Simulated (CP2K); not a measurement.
**PBE0/cc-pVTZ run of AsH3 (arsine)**

Aim: the vertical singlet–triplet gap of AsH3 (arsine) at PBE0/cc-pVTZ, from 2 runs. 

Program for the calculation: CP2K 2026.2.

1 further run of the same task is left out (set aside as unsound or not needed).

**Experimental background.**

From NIST CCCBDB, for the gas: dipole moment 0.2 D.

The results are compared with them further down.

**1. The molecule**

AsH3: 4 atoms, total charge 0, spin state singlet. SMILES: `[AsH3]`. Geometry: relaxed at PBE0-D4/def2-TZVP.

Bond lengths: As1–H2 1.522 Å, As1–H3 1.522 Å, As1–H4 1.522 Å. Angles: H2–As1–H3 92.0°, H2–As1–H4 92.0°, H3–As1–H4 92.0°.

**2. The energy at PBE0/cc-pVTZ**

File mol.inp:

```
&GLOBAL
 PROJECT_NAME mol
 RUN_TYPE ENERGY
 PRINT_LEVEL MEDIUM
&END GLOBAL

&FORCE_EVAL
 METHOD Quickstep
 &DFT
  BASIS_SET_FILE_NAME ./cc_pvtz.basis
  POTENTIAL_FILE_NAME POTENTIAL
  CHARGE 0
  MULTIPLICITY 1
  ! Quickstep
  &QS
   METHOD GAPW
   EPS_DEFAULT 1.0E-10
  &END QS
  ! plane-wave cutoff in Ry
  &MGRID
   CUTOFF 280
   REL_CUTOFF 50
   NGRIDS 4
  &END MGRID
  &POISSON
   PERIODIC NONE
   POISSON_SOLVER MULTIPOLE
  &END POISSON
  ! SCF settings
  &SCF
   SCF_GUESS ATOMIC
   EPS_SCF 1.0E-06
   MAX_SCF 50
   &OT ON
    MINIMIZER CG
    PRECONDITIONER FULL_SINGLE_INVERSE
   &END OT
   &OUTER_SCF
    EPS_SCF 1.0E-06
    MAX_SCF 8
   &END OUTER_SCF
  &END SCF
  &XC
   &XC_FUNCTIONAL
    &HYB_GGA_XC_PBEH
    &END HYB_GGA_XC_PBEH
   &END XC_FUNCTIONAL
   &HF
    FRACTION 0.25
    &SCREENING
     EPS_SCHWARZ 1.0E-10
     SCREEN_ON_INITIAL_P F
    &END SCREENING
    &INTERACTION_POTENTIAL
     POTENTIAL_TYPE COULOMB
    &END INTERACTION_POTENTIAL
    &MEMORY
     MAX_MEMORY 1050
    &END MEMORY
   &END HF
  &END XC
  ! extra output
  &PRINT
   &MOMENTS
    PERIODIC F
    REFERENCE COM
    MAX_MOMENT 1
   &END MOMENTS
   &MO_CUBES
    NLUMO 1
    NHOMO -1
    WRITE_CUBE F
   &END MO_CUBES
   &LOWDIN ON
   &END LOWDIN
   &HIRSHFELD OFF
   &END HIRSHFELD
  &END PRINT
 &END DFT
 ! structure
 &SUBSYS
  &CELL
   ABC [angstrom] 9 8.3 8.8
   PERIODIC NONE
  &END CELL
  &COORD
   As    -0.215800     0.487600    -0.346000
   H      0.349900     0.630300     1.059400
   H     -1.068000    -0.705500     0.061100
   H      0.933900    -0.412500    -0.774500
  &END COORD
  &TOPOLOGY
   &CENTER_COORDINATES
   &END CENTER_COORDINATES
  &END TOPOLOGY
  &KIND As
   BASIS_SET cc-pVTZ
   POTENTIAL ALL
   LEBEDEV_GRID 194
   RADIAL_GRID 100
  &END KIND
  &KIND H
   BASIS_SET cc-pVTZ
   POTENTIAL ALL
   LEBEDEV_GRID 194
   RADIAL_GRID 100
  &END KIND
 &END SUBSYS
&END FORCE_EVAL
```

The run is started by

```sh
OMP_NUM_THREADS=1 cp2k.psmp -i mol.inp -o mol.out
```

Log:

```text
CP2K| version string:                                       CP2K version 2026.2
 CP2K| Input file name                                                   mol.inp

 GLOBAL| Basis set file name                                     ./cc_pvtz.basis
 GLOBAL| Potential file name                                           POTENTIAL
 GLOBAL| Coordinate file name                                      __STD_INPUT__
 GLOBAL| Method name                                                        CP2K
 GLOBAL| Project name                                                        mol
 GLOBAL| Run type                                                         ENERGY
 GLOBAL| FFT library                                                       FFTW3
 GLOBAL| Diagonalization library                                       ScaLAPACK
 GLOBAL| Global print level                                               MEDIUM
 GLOBAL| Total number of message passing processes                             1
 GLOBAL| Number of threads for this process                                    1
 GLOBAL| CPU model name                                                  UNKNOWN

 CELL| Volume [angstrom^3]:                                           657.360000
 CELL| Vector a [angstrom]:       9.000     0.000     0.000   |a| =     9.000000
 CELL| Vector b [angstrom]:       0.000     8.300     0.000   |b| =     8.300000
 CELL| Vector c [angstrom]:       0.000     0.000     8.800   |c| =     8.800000
 CELL| Angle (b,c), alpha [degree]:                                    90.000000
 CELL| Angle (a,c), beta  [degree]:                                    90.000000
 CELL| Angle (a,b), gamma [degree]:                                    90.000000
 CELL| Numerically orthorhombic:                                             YES
 CELL| Periodicity                                                          NONE

 GENERATE|  Preliminary Number of Bonds generated:                             0
 GENERATE|  Achieved consistency in connectivity generation.

 PW_GRID| Information for grid number                                          1
 PW_GRID| Cutoff [a.u.]                                                     39.3
 PW_GRID| spherical cutoff:                                                   NO
 PW_GRID|   Bounds   1              0      49                Points:          50
 PW_GRID|   Bounds   2              0      49                Points:          50
 PW_GRID|   Bounds   3              0      49                Points:          50
 PW_GRID| Volume element (a.u.^3)  0.3549E-01     Volume (a.u.^3)      4436.0852
 PW_GRID| Grid span                                                    HALFSPACE

 DFT| Spin restricted Kohn-Sham (RKS) calculation                            RKS
 DFT| Multiplicity                                                             1
 DFT| Number of spin states                                                    1
 DFT| Charge                                                                   0
 DFT| Self-interaction correction (SIC)                                       NO
 DFT| Cutoffs: density                                              1.000000E-10
 DFT|          gradient                                             1.000000E-10
 DFT|          tau                                                  1.000000E-10
 DFT|          cutoff_smoothing_range                               0.000000E+00
 DFT| XC density smoothing                                                  NONE
 DFT| XC derivatives                                                          PW

 FUNCTIONAL| HYB_GGA_XC_PBEH:
 FUNCTIONAL| {scale=1.000, spin-unpolarized}

[... 199 lines left out ...]
 POWELL| Error in trust region
 POWELL| Error in trust region
 POWELL| Error in trust region
 POWELL| Error in trust region
 POWELL| Error in trust region
 POWELL| Error in trust region
[... 14 lines left out ...]
  Decoupling Energy:                                               0.0063772213
[... 33 lines left out ...]
  Decoupling Energy:                                               0.0031590075
[... 33 lines left out ...]
  Decoupling Energy:                                               0.0020198925
[... 33 lines left out ...]
  Decoupling Energy:                                               0.0011607911
[... 33 lines left out ...]
  Decoupling Energy:                                               0.0007266548
[... 33 lines left out ...]
  Decoupling Energy:                                               0.0005322023
[... 55 lines left out ...]
  Decoupling Energy:                                               0.0004682895
[... 33 lines left out ...]
  Decoupling Energy:                                               0.0002884370
[... 33 lines left out ...]
  Decoupling Energy:                                               0.0001849786
[... 33 lines left out ...]
  Decoupling Energy:                                               0.0001929643
[... 33 lines left out ...]
  Decoupling Energy:                                               0.0001536566
[... 33 lines left out ...]
  Decoupling Energy:                                               0.0001258737
[... 55 lines left out ...]
  Step     Update method      Time    Convergence         Total energy    Change
[... 33 lines left out ...]
  Decoupling Energy:                                               0.0001186194
[... 33 lines left out ...]
  Decoupling Energy:                                               0.0001150663
[... 33 lines left out ...]
  Decoupling Energy:                                               0.0001126217
[... 33 lines left out ...]
  Decoupling Energy:                                               0.0001099575
[... 33 lines left out ...]
  Decoupling Energy:                                               0.0001093550
[... 43 lines left out ...]
  Exchange-correlation energy:                                -12.48724689066195
[... 45 lines left out ...]
  Decoupling Energy:                                               0.0001093848
[... 33 lines left out ...]
  Decoupling Energy:                                               0.0001095227
[... 33 lines left out ...]
  Decoupling Energy:                                               0.0001097558
[... 33 lines left out ...]
  Decoupling Energy:                                               0.0001099035
[... 33 lines left out ...]
  Decoupling Energy:                                               0.0001098626
[... 33 lines left out ...]
  Decoupling Energy:                                               0.0001097527
[... 55 lines left out ...]
  Decoupling Energy:                                               0.0001097450
[... 33 lines left out ...]
  Decoupling Energy:                                               0.0001096978
[... 33 lines left out ...]
  Decoupling Energy:                                               0.0001096442
[... 33 lines left out ...]
  Decoupling Energy:                                               0.0001096059
[... 33 lines left out ...]
  Decoupling Energy:                                               0.0001095906
[... 33 lines left out ...]
  Decoupling Energy:                                               0.0001095871
[... 55 lines left out ...]
  Decoupling Energy:                                               0.0001095877
[... 33 lines left out ...]
  Decoupling Energy:                                               0.0001095918
[... 33 lines left out ...]
  Decoupling Energy:                                               0.0001095927
[... 33 lines left out ...]
  Decoupling Energy:                                               0.0001095935
[... 33 lines left out ...]
  Decoupling Energy:                                               0.0001095937
[... 33 lines left out ...]
  Decoupling Energy:                                               0.0001095942
[... 55 lines left out ...]
  Decoupling Energy:                                               0.0001095941
[... 33 lines left out ...]
  Decoupling Energy:                                               0.0001095943
[... 33 lines left out ...]
  Decoupling Energy:                                               0.0001095959
[... 33 lines left out ...]
  Decoupling Energy:                                               0.0001095958
     - OT LS       0.65E-03    0.6                    -2237.4275425416
  Decoupling Energy:                                               0.0001095958
    27 OT CG       0.65E-03    1.2     0.00000104     -2237.4275425416 -5.00E-12
  Decoupling Energy:                                               0.0001095958
     - OT LS       0.13E-02    0.6                    -2237.4275425416
  Decoupling Energy:                                               0.0001095958
    28 OT CG       0.13E-02    1.2     0.00000226     -2237.4275425416  4.55E-13
  Decoupling Energy:                                               0.0001095958
     - OT LS       0.44E-03    0.7                    -2237.4275425416
  Decoupling Energy:                                               0.0001095958
    29 OT CG       0.44E-03    1.2     0.00000084     -2237.4275425416  4.55E-13

  *** SCF run converged in    29 steps ***

  Electronic density on regular grids:        -20.2253831026       15.7746168974
  Core density on regular grids:               36.0000000000        0.0000000000
  Hard and soft densities (Lebedev):          -42.4510819067      -26.6764651195
  Total Rho_soft + Rho1_hard - Rho1_soft      -35.9999998897
  Total charge density (r-space):               0.0000001103
  Total Rho_soft + Rho0_soft (g-space):         0.0000000406

  Overlap energy of the core charge distribution:               0.00000844085971
  Self energy of the core charge distribution:               -595.00301464921063
  Core Hamiltonian energy:                                  -1811.67350907199193
  Hartree energy:                                             122.72940454748442
  Exchange-correlation energy:                                -12.48732638281212
  Hartree-Fock Exchange energy:                               -20.60087457944724

  GAPW| Exc from hard and soft atomic rho1:                   -50.78088371671120
  GAPW| local Eh = 1 center integrals:                        130.38865287019601

  Total energy:                                             -2237.42754254163265

  outer SCF iter =    7 RMS gradient =   0.84E-06 energy =      -2237.4275425416
  outer SCF loop converged in   7 iterations or  651 steps

 !-----------------------------------------------------------------------------!
                     Mulliken Population Analysis

 #  Atom  Element  Kind  Atomic population                           Net charge
       1     As       1         32.988692                              0.011308
       2     H        2          1.004172                             -0.004172
       3     H        2          1.003197                             -0.003197
       4     H        2          1.003940                             -0.003940
 # Total charge                             36.000000                 -0.000000

 !-----------------------------------------------------------------------------!

 LOWDIN POPULATION ANALYSIS

 #  Atom  Element  Kind  Atomic population                           Net charge
       1     As       1         32.399502                              0.600498
       2     H        2          1.200334                             -0.200334
       3     H        2          1.199948                             -0.199948
       4     H        2          1.200215                             -0.200215
 # Total charge                             36.000000                 -0.000000

 ELECTRIC/MAGNETIC MOMENTS
  Reference Point [Bohr]              8.24376461      8.78718379      7.42557868
  Charges
    Electronic=    -36.00000000    Core=    36.00000000    Total=    -0.00000000
  Dipoles are based on the traditional operator.
  Dipole moment [Debye]
    X=  0.1384945E+00 Y= -0.3277100E+00 Z=  0.2278805E+00  Total=      0.4224975

  Eigenvalues of the occupied subspace spin            1
 ---------------------------------------------
    -426.23102005    -53.98250267    -48.22881773    -48.22881580
     -48.22755216     -7.06312730     -5.10304789     -5.10304595
      -5.09847045     -1.66614461     -1.66613976     -1.66251389
      -1.66250419     -1.66032477     -0.65183154     -0.37654590
      -0.37650748     -0.28677630
 Fermi Energy [eV] :   -7.803580

  Using OT eigensolver for additional unoccupied orbitals spin            1
  Lowest Eigenvalues of the unoccupied subspace spin            1
 -----------------------------------------------------
 OT| Eigensolver reached convergence in 293 iterations
       0.02223588

 HOMO - LUMO gap [eV] :    8.408649

 ENERGY| Total FORCE_EVAL ( QS ) energy [hartree]          -2237.427542541632647

 MEMORY| Estimated peak process memory [MiB]                                 514

 -------------------------------------------------------------------------------
 ----                             MULTIGRID INFO                            ----
 -------------------------------------------------------------------------------
 count for grid        1:         203165          cutoff [a.u.]          140.00
 count for grid        2:           9896          cutoff [a.u.]           46.67
 count for grid        3:           4993          cutoff [a.u.]           15.56
 count for grid        4:            868          cutoff [a.u.]            5.19
 total gridlevel count  :         218922

 -------------------------------------------------------------------------------
 -                                                                             -
 -                                T I M I N G                                  -
 -                                                                             -
 -------------------------------------------------------------------------------
 SUBROUTINE                       CALLS  ASD         SELF TIME        TOTAL TIME
                                MAXIMUM       AVERAGE  MAXIMUM  AVERAGE  MAXIMUM
 CP2K                                 1  1.0    0.011    0.011  694.048  694.048
 qs_energies                          1  2.0    0.000    0.000  693.790  693.790
 scf_env_do_scf                       1  3.0    0.001    0.001  692.400  692.400
 qs_ks_update_qs_env                658  5.0    0.005    0.005  641.618  641.618
 rebuild_ks_matrix                  651  6.0    0.001    0.001  641.584  641.584
 qs_ks_build_kohn_sham_matrix       651  7.0    0.090    0.090  641.582  641.582
 scf_env_do_scf_inner_loop          651  4.0    0.054    0.054  587.042  587.042
 qs_vxc_create                      651  8.0    0.010    0.010  286.464  286.464
 xc_rho_set_and_dset_create         651 10.0    1.282    1.282  247.481  247.481
 xc_functional_eval                5859 10.1    0.034    0.034  247.336  247.336
 libxc_lda_eval                    5859 11.1  247.234  247.234  247.302  247.302
 xc_vxc_pw_create                   329  9.0    1.205    1.205  172.588  172.588
 calculate_vxc_atom                 651  8.0   15.259   15.259  141.139  141.139
 fft_wrap_pw1pw2                   8825 10.1    0.132    0.132  137.449  137.449
 fft_wrap_pw1pw2_140               5882 11.6    0.665    0.665  133.455  133.455
 -------------------------------------------------------------------------------

 -------------------------------------------------------------------------------
```

Wall time 12 min (1 thread of Arm Neoverse V1, shared host); peak memory 0.5 GiB.

(Part 1 of 2 ends here.)
